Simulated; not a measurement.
# VRu: a scan of the volume, part 2 of 2

The task, for VRu: follow the energy without spin against volume.

DFT PBE, scalar-relativistic, plane waves, PAW. Earlier steps stand in the parts before.

### 7 V/V0 = 1, start: no spin polarisation

Input file input.yaml:

```yaml
crystal:
  lattice:
    - [2.96, 0.0, 0.0]
    - [0.0, 2.96, 0.0]
    - [0.0, 0.0, 3.09]
  atoms:
    - { symbol: V, position: [0.5, 0.5, 0.5] }
    - { symbol: Ru, position: [0.0, 0.0, 0.0] }
basis:
  ecutwfc: 420
kpoints:
  mp_grid: { grid: [14, 14, 14] }
hamiltonian:
  xc: pbe
scf:
  occupations: { method: gaussian, width: 0.1 }
  lower_state_search: "off"
output:
  forces: true
  stress: true
  eigenvalues: true
  write_density: true
  write_potential: true
  elf: true
  volumetric_format: npy
```

Started as:

```bash
dft run input.yaml --threads 1 --pin off --max-ram 2560MiB --backend cpu --events-out ev --progress --plain --runs-dir out
```

Log, shortened:

```text
[...]
SCF converged after 6 iterations
Free energy (F): -8791.546019 eV
[...]
E sigma→0 (E₀):  -8791.537442 eV
Entropy (-TS):   -0.017154 eV (-8.577 meV/atom)
Fermi energy:    20.680955 eV
[...]
--- Forces (eV/Å), atoms counted from 1 ---
  atom   1  V      0.00000000    -0.00000000     0.00000000
  atom   2  Ru    -0.00000000    -0.00000000     0.00000000
[...]
--- Stress (GPa, compression-positive) ---
        1.809508       0.000000       0.000000
        0.000000       1.809508       0.000000
        0.000000       0.000000      -1.284623
  P = ⅓ Tr σ = 0.7781 GPa (7.781 kbar)
--- Band table (eV; the first three rows and the last of 288) ---
  k-point 0: bands = ["-52.5297", "-44.1551", "-22.5176", "-22.4327", "-22.4327", "-17.9031", "-17.8780", "-17.8780", "12.7250", "15.0145", "15.1084", "18.4960", "18.4960", "18.8790", "21.1108", "21.5296", "22.8288", "22.9245", "22.9245"]
[...]
```

It took 11 s on 1 thread of Arm Neoverse V1, shared host; peak memory 0.41 GiB.

Density in a lattice plane of the grid's cell (edges 2.96 and 3.09 Å, at 0.000 of the third edge), which holds Ru.

Ten even steps from '0' (0.23 e/Å³) to '9' (10.11 e/Å³):
```
9987431000000000134789
8876421000000000124678
6654210000000000012456
4332100000000000001233
1111000000000000000111
0000000000000000000000
0000000000000000000000
0000000000000000000000
0000000000000000000000
0000000000000000000000
0000000000000000000000
0000000000000000000000
0000000000000000000000
0000000000000000000000
1111000000000000000111
4332100000000000001233
6654210000000000012456
8876421000000000124678
9987431000000000134789
9987531000000000135789
```
Columns run along the first of these edges and rows up along the second, over one cell in 22 and 20 even steps from the bottom left corner. Atoms in the plane (fractional): Ru at (0.00, 0.00).

ELF in the same plane.

Values, 12 rows by 12 columns:
```
0.42 0.57 0.63 0.44 0.21 0.27 0.36 0.27 0.21 0.44 0.63 0.57
0.61 0.63 0.57 0.37 0.24 0.33 0.40 0.33 0.24 0.37 0.57 0.63
0.42 0.41 0.34 0.27 0.30 0.39 0.43 0.39 0.30 0.27 0.34 0.41
0.20 0.22 0.25 0.30 0.36 0.40 0.41 0.40 0.36 0.30 0.25 0.22
0.26 0.29 0.34 0.38 0.39 0.37 0.36 0.37 0.39 0.38 0.34 0.29
0.38 0.39 0.42 0.42 0.39 0.35 0.33 0.35 0.39 0.42 0.42 0.39
0.26 0.29 0.34 0.38 0.39 0.37 0.36 0.37 0.39 0.38 0.34 0.29
0.20 0.22 0.25 0.30 0.36 0.40 0.41 0.40 0.36 0.30 0.25 0.22
0.42 0.41 0.34 0.27 0.30 0.39 0.43 0.39 0.30 0.27 0.34 0.41
0.61 0.63 0.57 0.37 0.24 0.33 0.40 0.33 0.24 0.37 0.57 0.63
0.42 0.57 0.63 0.44 0.21 0.27 0.36 0.27 0.21 0.44 0.63 0.57
0.14 0.41 0.61 0.45 0.20 0.25 0.34 0.25 0.20 0.45 0.61 0.41
```
Columns run along the first of these edges and rows up along the second, over one cell in 12 and 12 even steps from the bottom left corner. Atoms in the plane (fractional): Ru at (0.00, 0.00).

Both are smooth fields of the valence electrons: close to the nuclei they are not physical.

This run gives -4395.7687 eV/atom at zero smearing, pressure 0.78 GPa and no gap on the mesh.

### 8 V/V0 = 1.04, start: no spin polarisation

Edit input.yaml of step 7 so:

```diff
@@ -2,5 +2,5 @@
   lattice:
-    - [2.96, 0.0, 0.0]
-    - [0.0, 2.96, 0.0]
-    - [0.0, 0.0, 3.09]
+    - [2.9989518353, 0.0, 0.0]
+    - [0.0, 2.9989518353, 0.0]
+    - [0.0, 0.0, 3.1306625578]
   atoms:
@@ -21,5 +21 @@
   eigenvalues: true
-  write_density: true
-  write_potential: true
-  elf: true
-  volumetric_format: npy
```

Started as:

```bash
dft run input.yaml --threads 1 --pin off --max-ram 2560MiB --backend cpu --events-out ev --progress --plain --runs-dir out
```

Log, shortened:

```text
Warning: RAYON_NUM_THREADS=1 ignored (pool sized by the plan → 1); use --threads N
[...]
[... 4 set-up lines as earlier in the session ...]
[...]
Crystal: 2 atoms, lattice volume = 28.156 Å³
Basis set: ecut = 420 eV, 547 PW (Γ), exchange–correlation on 48×48×48 points (8 copies of the dense FFT grid, shifted against one another)
Bands: 19, of which v1, the nominal top of the filled ones, is band 15 counted from 1 (14 counted from 0)
[... 2 set-up lines as earlier in the session ...]
k-points: 288 of 2744
[...]
SCF iter   1: F=—  HF=-8791.519178 eV  |F-HF|=—  |Δ(HF+E_count)|=         —  Δρ=5.58e-3  dr2=3.17e-3  ethr=1.77e-3  ⟨swp⟩=4.9  Hψ=21809  notcnv=0
[...]
SCF iter   6: F=-8791.519459 eV  HF=-8791.519459 eV  |F-HF|=1.72e-8  |Δ(HF+E_count)|=   1.17e-8  Δρ=9.80e-6  dr2=2.42e-8  ethr=2.26e-10  ⟨swp⟩=3.1  Hψ=20793  notcnv=0
[...]
SCF converged after 6 iterations
Free energy (F): -8791.519459 eV
[...]
E sigma→0 (E₀):  -8791.510257 eV
Entropy (-TS):   -0.018405 eV (-9.202 meV/atom)
Fermi energy:    19.729097 eV
[...]
--- Forces (eV/Å), atoms counted from 1 ---
  atom   1  V      0.00000000     0.00000000     0.00000000
  atom   2  Ru     0.00000000    -0.00000000     0.00000000
[...]
--- Stress (GPa, compression-positive) ---
       -7.555406       0.000000       0.000000
        0.000000      -7.555406       0.000000
        0.000000       0.000000      -9.805333
  P = ⅓ Tr σ = -8.3054 GPa (-83.054 kbar)
--- Band table (eV; the first three rows and the last of 288) ---
  k-point 0: bands = ["-53.4093", "-45.1364", "-23.3888", "-23.3139", "-23.3139", "-18.8856", "-18.8650", "-18.8650", "11.9619", "14.3701", "14.4569", "17.6530", "17.6530", "18.0146", "20.1403", "20.5352", "21.7513", "21.8421", "21.8421"]
[...]
```

Run time: 8.7 s. Hardware: 1 thread of Arm Neoverse V1, shared host; peak memory 0.41 GiB.

Result: -4395.7551 eV/atom at zero smearing, pressure -8.31 GPa and no gap on the mesh.

### 9 V/V0 = 1.1, start: no spin polarisation

Edit input.yaml of step 8 so:

```diff
@@ -2,5 +2,5 @@
   lattice:
-    - [2.9989518353, 0.0, 0.0]
-    - [0.0, 2.9989518353, 0.0]
-    - [0.0, 0.0, 3.1306625578]
+    - [3.0555491418, 0.0, 0.0]
+    - [0.0, 3.0555491418, 0.0]
+    - [0.0, 0.0, 3.1897455568]
   atoms:
```

Started as:

```bash
dft run input.yaml --threads 1 --pin off --max-ram 2560MiB --backend cpu --events-out ev --progress --plain --runs-dir out
```

Log, shortened:

```text
[...]
SCF converged after 6 iterations
Free energy (F): -8791.379749 eV
[...]
E sigma→0 (E₀):  -8791.369557 eV
Entropy (-TS):   -0.020382 eV (-10.191 meV/atom)
Fermi energy:    18.425690 eV
[...]
--- Forces (eV/Å), atoms counted from 1 ---
  atom   1  V      0.00000000    -0.00000000     0.00000000
  atom   2  Ru    -0.00000000     0.00000000     0.00000000
[...]
--- Stress (GPa, compression-positive) ---
      -18.270977       0.000000       0.000000
        0.000000     -18.270977       0.000000
        0.000000       0.000000     -19.491858
  P = ⅓ Tr σ = -18.6779 GPa (-186.779 kbar)
--- Band table (eV; the first three rows and the last of 288) ---
  k-point 0: bands = ["-54.6122", "-46.4805", "-24.5808", "-24.5194", "-24.5194", "-20.2302", "-20.2152", "-20.2152", "10.9345", "13.4824", "13.5591", "16.4980", "16.4980", "16.8306", "18.8109", "19.1741", "20.2801", "20.3642", "20.3642"]
[...]
```

It took 8.9 s on 1 thread of Arm Neoverse V1, shared host; peak memory 0.41 GiB.

Result: -4395.6848 eV/atom at zero smearing, pressure -18.68 GPa and no gap on the mesh.

### 10 V/V0 = 1.18, start: no spin polarisation

Edit input.yaml of step 9 so:

```diff
@@ -2,5 +2,5 @@
   lattice:
-    - [3.0555491418, 0.0, 0.0]
-    - [0.0, 3.0555491418, 0.0]
-    - [0.0, 0.0, 3.1897455568]
+    - [3.1278965436, 0.0, 0.0]
+    - [0.0, 3.1278965436, 0.0]
+    - [0.0, 0.0, 3.2652703782]
   atoms:
```

Started as:

```bash
dft run input.yaml --threads 1 --pin off --max-ram 2560MiB --backend cpu --events-out ev --progress --plain --runs-dir out
```

Log, shortened:

```text
Warning: RAYON_NUM_THREADS=1 ignored (pool sized by the plan → 1); use --threads N
[...]
[... 4 set-up lines as earlier in the session ...]
[...]
Crystal: 2 atoms, lattice volume = 31.947 Å³
Basis set: ecut = 420 eV, 627 PW (Γ), exchange–correlation on 48×48×48 points (8 copies of the dense FFT grid, shifted against one another)
Bands: 19, of which v1, the nominal top of the filled ones, is band 15 counted from 1 (14 counted from 0)
[... 1 set-up line as earlier in the session ...]
Space group: P4/mmm (ITA 123), of the structure as read, at distance tolerance 3.2e-5 Å
k-points: 288 of 2744
[...]
SCF iter   1: F=—  HF=-8791.059060 eV  |F-HF|=—  |Δ(HF+E_count)|=         —  Δρ=3.65e-3  dr2=2.06e-3  ethr=1.77e-3  ⟨swp⟩=4.8  Hψ=21748  notcnv=0
[...]
SCF converged after 6 iterations
Free energy (F): -8791.059268 eV
[...]
E sigma→0 (E₀):  -8791.047707 eV
Entropy (-TS):   -0.023122 eV (-11.561 meV/atom)
Fermi energy:    16.886619 eV
[...]
--- Forces (eV/Å), atoms counted from 1 ---
  atom   1  V      0.00000000    -0.00000000    -0.00000000
  atom   2  Ru    -0.00000000     0.00000000     0.00000000
[...]
--- Stress (GPa, compression-positive) ---
      -27.930882      -0.000000       0.000000
       -0.000000     -27.930882      -0.000000
        0.000000      -0.000000     -28.186277
  P = ⅓ Tr σ = -28.0160 GPa (-280.160 kbar)
--- Band table (eV; the first three rows and the last of 288) ---
  k-point 0: bands = ["-56.0298", "-48.0666", "-25.9868", "-25.9407", "-25.9407", "-21.8164", "-21.8069", "-21.8069", "9.7468", "12.4253", "12.4900", "15.1327", "15.1327", "15.4316", "17.2406", "17.5679", "18.5496", "18.6259", "18.6259"]
[...]
```

Run time: 12 s. Hardware: 1 thread of Arm Neoverse V1, shared host; peak memory 0.42 GiB.

Read-out: -4395.5239 eV/atom at zero smearing, pressure -28.02 GPa and no gap on the mesh.

### 11 Summary: the volume

The cell is scaled evenly at fixed fractional positions; V0 is the volume of the base cell. Start: no spin polarisation.

| V/V0 | energy above the lowest (meV/atom) | pressure (GPa) |
| --- | --- | --- |
| 0.80 | 648 | 92.5 |
| 0.86 | 282 | 53.9 |
| 0.92 | 84.0 | 26.1 |
| 0.96 | 20.7 | 12.1 |
| 1.00 | 0.00 | 0.8 |
| 1.04 | 13.6 | -8.3 |
| 1.10 | 83.9 | -18.7 |
| 1.18 | 245 | -28.0 |

### 12 Summary of results

What follows sums up all 2 parts.

```
                                  quantity        value
lowest point, start “no spin polarisation”  V/V0 = 1.00
```

For the start “no spin polarisation” the lowest point lies at V/V0 = 1.00. The pressure passes through zero near V/V0 = 1.003, about 13.58 Å³/atom.
